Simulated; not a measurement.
# I: energies, forces and stress near the listed structure, part 2 of 2

How do energy, forces, pressure and gap of I change under random distortions, further strains and shifts, distortions that keep the symmetry, other functionals? Each case is one self-consistent run.

DFT PBEsol, scalar-relativistic, plane waves, PAW.

## Step 7: Another functional, on a distorted cell: LDA

The change: strain xx, yy, zz, yz, xz, xy = -0.5, -2.1, -1.9, +0.0, +0.5, +0.0 %.

Contents of input.yaml:

```yaml
crystal:
  lattice:
    - [2.5258832975, -3.6278962228, 0.0125394321]
    - [2.5258832975, 3.6278962228, 0.0125394321]
    - [-1.6011537184, 0.0, 2.328849878]
  atoms:
    - { symbol: I, position: [0.5, 0.5, 0.5] }
basis:
  ecutwfc: 420
kpoints:
  mp_grid: { grid: [12, 12, 18] }
hamiltonian:
  xc: lda
scf:
  occupations: { method: gaussian, width: 0.1 }
output:
  forces: true
  stress: true
  eigenvalues: true
```

Standard output, cut to the lines that bear on the results:

```text
Warning: RAYON_NUM_THREADS=1 ignored (pool sized by the plan → 1); use --threads N
[...]
Pseudopotentials: kind: paw
Pseudopotential: I, paw, valence charge 17, recommended cutoff 420 eV (normal), I.paw
Functional definition: SPW92
[...]
Crystal: 1 atoms, lattice volume = 42.827 Å³
Basis set: ecut = 420 eV, 831 PW (Γ)
Bands: 13, of which v1, the nominal top of the filled ones, is band 9 counted from 1 (8 counted from 0)
Symmetry: 4 space group operations
Space group: C2/m (ITA 12), of the structure as read, at distance tolerance 3.5e-5 Å
k-points: 710 of 2592
[...]
SCF iter   1: F=—  HF=-7355.719311 eV  |F-HF|=—  |Δ(HF+E_count)|=         —  Δρ=5.95e-3  dr2=1.06e-2  ethr=1.77e-3  ⟨swp⟩=6.0  Hψ=63345  notcnv=0
[...]
SCF iter   6: F=-7355.716125 eV  HF=-7355.716125 eV  |F-HF|=1.22e-9  |Δ(HF+E_count)|=   6.04e-8  Δρ=3.22e-6  dr2=2.64e-9  ethr=5.88e-10  ⟨swp⟩=7.7  Hψ=44525  notcnv=0
[...]
SCF converged after 6 iterations
Free energy (F): -7355.716125 eV
[...]
E sigma→0 (E₀):  -7355.713304 eV
Entropy (-TS):   -0.005644 eV (-5.644 meV/atom)
Fermi energy:    4.497455 eV
[...]
--- Forces (eV/Å), atoms counted from 1 ---
  atom   1  I      0.00000000    -0.00000000     0.00000000
[...]
--- Stress (GPa, compression-positive) ---
        0.139943       0.000000      -3.404897
        0.000000      -0.978989      -0.000000
       -3.404897      -0.000000       2.728903
  P = ⅓ Tr σ = 0.6300 GPa (6.300 kbar)
--- Band table (eV; the first three rows and the last of 710) ---
  k-point 0: bands = ["-40.2978", "-40.1480", "-40.0961", "-39.8971", "-39.8948", "-9.2315", "2.9985", "3.0477", "8.5997", "9.0323", "12.4476", "12.5385", "14.9516"]
[...]
```

Run time: 17 s. Hardware: 1 thread of an x86-64 CPU, shared host; peak memory 0.63 GiB.

## Step 8: A change within the space group

Against the listed cell: strain xx, yy, zz, yz, xz, xy = -6.2, -3.4, +4.2, +0.0, -5.9, +0.0 %.

Contents of input.yaml:

```yaml
crystal:
  lattice:
    - [2.3807406401, -3.5819711399, -0.1492547789]
    - [2.3807406401, 3.5819711399, -0.1492547789]
    - [-1.6602432688, 0.0, 2.5767446984]
  atoms:
    - { symbol: I, position: [0.5, 0.5, 0.5] }
basis:
  ecutwfc: 420
kpoints:
  mp_grid: { grid: [12, 12, 18] }
hamiltonian:
  xc: pbesol
scf:
  occupations: { method: gaussian, width: 0.1 }
output:
  forces: true
  stress: true
  eigenvalues: true
```

Standard output, cut to the lines that bear on the results:

```text
Warning: RAYON_NUM_THREADS=1 ignored (pool sized by the plan → 1); use --threads N
[...]
[... 3 set-up lines as earlier in the session ...]
[...]
Crystal: 1 atoms, lattice volume = 42.172 Å³
Basis set: ecut = 420 eV, 831 PW (Γ), exchange–correlation on 60×60×48 points (8 copies of the dense FFT grid, shifted against one another)
Bands: 13, of which v1, the nominal top of the filled ones, is band 9 counted from 1 (8 counted from 0)
[... 2 set-up lines as earlier in the session ...]
k-points: 710 of 2592
[...]
SCF iter   1: F=—  HF=-7432.165072 eV  |F-HF|=—  |Δ(HF+E_count)|=         —  Δρ=3.00e-3  dr2=4.86e-3  ethr=1.77e-3  ⟨swp⟩=6.2  Hψ=62145  notcnv=0
[...]
SCF iter   6: F=-7432.163399 eV  HF=-7432.163399 eV  |F-HF|=2.57e-9  |Δ(HF+E_count)|=   1.05e-6  Δρ=5.88e-6  dr2=1.24e-8  ethr=5.88e-10  ⟨swp⟩=6.2  Hψ=52759  notcnv=0
[...]
SCF converged after 6 iterations
Free energy (F): -7432.163399 eV
[...]
E sigma→0 (E₀):  -7432.161425 eV
Entropy (-TS):   -0.003949 eV (-3.949 meV/atom)
Fermi energy:    4.730497 eV
[...]
--- Forces (eV/Å), atoms counted from 1 ---
  atom   1  I      0.00000000     0.00000000     0.00000000
[...]
--- Stress (GPa, compression-positive) ---
       -2.763047       0.000000       2.345736
        0.000000       0.192081       0.000000
        2.345739       0.000000      -5.582839
  P = ⅓ Tr σ = -2.7179 GPa (-27.179 kbar)
--- Band table (eV; the first three rows and the last of 710) ---
  k-point 0: bands = ["-39.9891", "-39.9146", "-39.8171", "-39.6273", "-39.6191", "-8.3738", "3.9767", "4.2576", "7.5163", "9.7558", "12.9541", "14.2030", "14.6560"]
[...]
```

It took 16 s on 1 thread of an x86-64 CPU, shared host; peak memory 0.63 GiB.

## Step 9: A distortion that keeps the symmetry

What differs from the listed cell: strain xx, yy, zz, yz, xz, xy = -2.5, +1.2, +8.3, +0.0, -0.3, +0.0 %.

Contents of input.yaml:

```yaml
crystal:
  lattice:
    - [2.4737456588, -3.752624152, -0.0084019272]
    - [2.4737456588, 3.752624152, -0.0084019272]
    - [-1.5875050061, 0.0, 2.5852369366]
  atoms:
    - { symbol: I, position: [0.5, 0.5, 0.5] }
basis:
  ecutwfc: 420
kpoints:
  mp_grid: { grid: [12, 12, 18] }
hamiltonian:
  xc: pbesol
scf:
  occupations: { method: gaussian, width: 0.1 }
output:
  forces: true
  stress: true
  eigenvalues: true
  populations: true
```

Standard output, cut to the lines that bear on the results:

```text
Warning: RAYON_NUM_THREADS=1 ignored (pool sized by the plan → 1); use --threads N
[...]
[... 3 set-up lines as earlier in the session ...]
[...]
Crystal: 1 atoms, lattice volume = 47.898 Å³
Basis set: ecut = 420 eV, 945 PW (Γ), exchange–correlation on 64×64×48 points (8 copies of the dense FFT grid, shifted against one another)
Bands: 13, of which v1, the nominal top of the filled ones, is band 9 counted from 1 (8 counted from 0)
[... 2 set-up lines as earlier in the session ...]
k-points: 710 of 2592
[...]
SCF iter   1: F=—  HF=-7432.143775 eV  |F-HF|=—  |Δ(HF+E_count)|=         —  Δρ=2.54e-3  dr2=3.45e-3  ethr=1.77e-3  ⟨swp⟩=6.3  Hψ=62564  notcnv=0
[...]
SCF iter   6: F=-7432.142675 eV  HF=-7432.142675 eV  |F-HF|=3.19e-10  |Δ(HF+E_count)|=   8.03e-8  Δρ=5.21e-6  dr2=1.14e-8  ethr=5.88e-10  ⟨swp⟩=7.9  Hψ=46605  notcnv=0
[...]
SCF converged after 6 iterations
Free energy (F): -7432.142675 eV
[...]
E sigma→0 (E₀):  -7432.139922 eV
Entropy (-TS):   -0.005507 eV (-5.507 meV/atom)
Fermi energy:    3.285214 eV
[...]
--- Forces (eV/Å), atoms counted from 1 ---
  atom   1  I      0.00000000     0.00000000     0.00000000
[...]
--- Stress (GPa, compression-positive) ---
       -2.446358       0.000000       1.975412
        0.000000      -0.369148       0.000000
        1.975412       0.000000      -4.717132
  P = ⅓ Tr σ = -2.5109 GPa (-25.109 kbar)
--- Band table (eV; the first three rows and the last of 710) ---
  k-point 0: bands = ["-41.2905", "-41.1904", "-41.1395", "-40.9159", "-40.9136", "-9.5559", "2.2886", "2.3313", "6.4423", "7.9771", "11.5354", "11.9770", "13.5585"]
[...]
--- Löwdin populations: 1 site ---
  site symbol       q [e]
     0      I     16.9688
  spilling = 0.001833 (of n_electrons = 17.000000)
```

Run time: 22 s. Hardware: 1 thread of an x86-64 CPU, shared host; peak memory 0.66 GiB.

By site:

```tsv
atom	Löwdin electrons
I1	16.97
```

## Step 10: Another functional, on a distorted cell: PBE

The change: strain xx, yy, zz, yz, xz, xy = +1.1, +1.1, +1.1, +0.0, +0.0, +0.0 %.

Contents of input.yaml:

```yaml
crystal:
  lattice:
    - [2.5651007521, -3.7456927633, 0.0]
    - [2.5651007521, 3.7456927633, 0.0]
    - [-1.6379588578, 0.0, 2.4061945676]
  atoms:
    - { symbol: I, position: [0.5, 0.5, 0.5] }
basis:
  ecutwfc: 420
kpoints:
  mp_grid: { grid: [12, 12, 18] }
hamiltonian:
  xc: pbe
scf:
  occupations: { method: gaussian, width: 0.1 }
output:
  forces: true
  stress: true
  eigenvalues: true
```

Standard output, cut to the lines that bear on the results:

```text
Warning: RAYON_NUM_THREADS=1 ignored (pool sized by the plan → 1); use --threads N
[...]
[... 2 set-up lines as earlier in the session ...]
Functional definition: PBE
[...]
Crystal: 1 atoms, lattice volume = 46.238 Å³
Basis set: ecut = 420 eV, 913 PW (Γ), exchange–correlation on 64×64×40 points (8 copies of the dense FFT grid, shifted against one another)
Bands: 13, of which v1, the nominal top of the filled ones, is band 9 counted from 1 (8 counted from 0)
[... 2 set-up lines as earlier in the session ...]
k-points: 710 of 2592
[...]
SCF iter   1: F=—  HF=-7512.815330 eV  |F-HF|=—  |Δ(HF+E_count)|=         —  Δρ=2.96e-3  dr2=4.30e-3  ethr=1.77e-3  ⟨swp⟩=6.1  Hψ=62814  notcnv=0
[...]
SCF iter   6: F=-7512.814091 eV  HF=-7512.814091 eV  |F-HF|=4.35e-9  |Δ(HF+E_count)|=   1.22e-7  Δρ=4.07e-6  dr2=5.32e-9  ethr=5.88e-10  ⟨swp⟩=7.8  Hψ=46272  notcnv=0
[...]
SCF converged after 6 iterations
Free energy (F): -7512.814091 eV
[...]
E sigma→0 (E₀):  -7512.811013 eV
Entropy (-TS):   -0.006156 eV (-6.156 meV/atom)
Fermi energy:    3.842245 eV
[...]
--- Forces (eV/Å), atoms counted from 1 ---
  atom   1  I      0.00000000     0.00000000     0.00000000
[...]
--- Stress (GPa, compression-positive) ---
        0.446103       0.000000      -1.290387
        0.000000       0.621701      -0.000000
       -1.290387      -0.000000       1.451063
  P = ⅓ Tr σ = 0.8396 GPa (8.396 kbar)
--- Band table (eV; the first three rows and the last of 710) ---
  k-point 0: bands = ["-40.8813", "-40.7590", "-40.7043", "-40.4899", "-40.4873", "-9.3634", "2.5269", "2.5322", "7.8418", "8.4121", "11.9307", "12.2397", "14.7104"]
[...]
```

Wall time 18 s (1 thread of an x86-64 CPU, shared host); peak memory 0.66 GiB.

## Step 11: Results

This closing draws on all 2 parts.

```
step                                          case  energy (meV/atom)  pressure (GPa)  largest force (eV/Å)  gap on the mesh (eV)
   2                    a change within a subgroup               +0.0            -1.7                  0.00                  0.00
   3                a distortion of lower symmetry             +41.0*            -3.2                  0.00                  0.00
   4        random moves and strain, cell strained              -8.3*             1.8                  0.00                  0.00
   5          a distortion that keeps the symmetry             -37.7*            -1.1                  0.00                  0.00
   6               a change within the space group             -14.6*             1.6                  0.00                  0.00
   7  another functional, on a distorted cell: LDA                n/a             0.6                  0.00                  0.00
   8               a change within the space group             -27.5*            -2.7                  0.00                  0.00
   9          a distortion that keeps the symmetry              -6.0*            -2.5                  0.00                  0.00
  10  another functional, on a distorted cell: PBE                n/a             0.8                  0.00                  0.00
```

Energies are counted from step 2, with the smearing taken to zero; a star marks another k mesh, which can shift energies by itself, so starred rows don't rank against the others. Other atoms or functionals have another zero of energy (n/a). A gap of 0.00 means none on the mesh at this level.

In words: With one atom in the cell, moving it shifts the whole crystal, so no force arises from that. The distorted cells of the listed formula and level show no gap on the mesh. The runs treat I without spin-orbit coupling. The final runs have no spin polarisation, so no magnetic state was tried and one may lie lower.
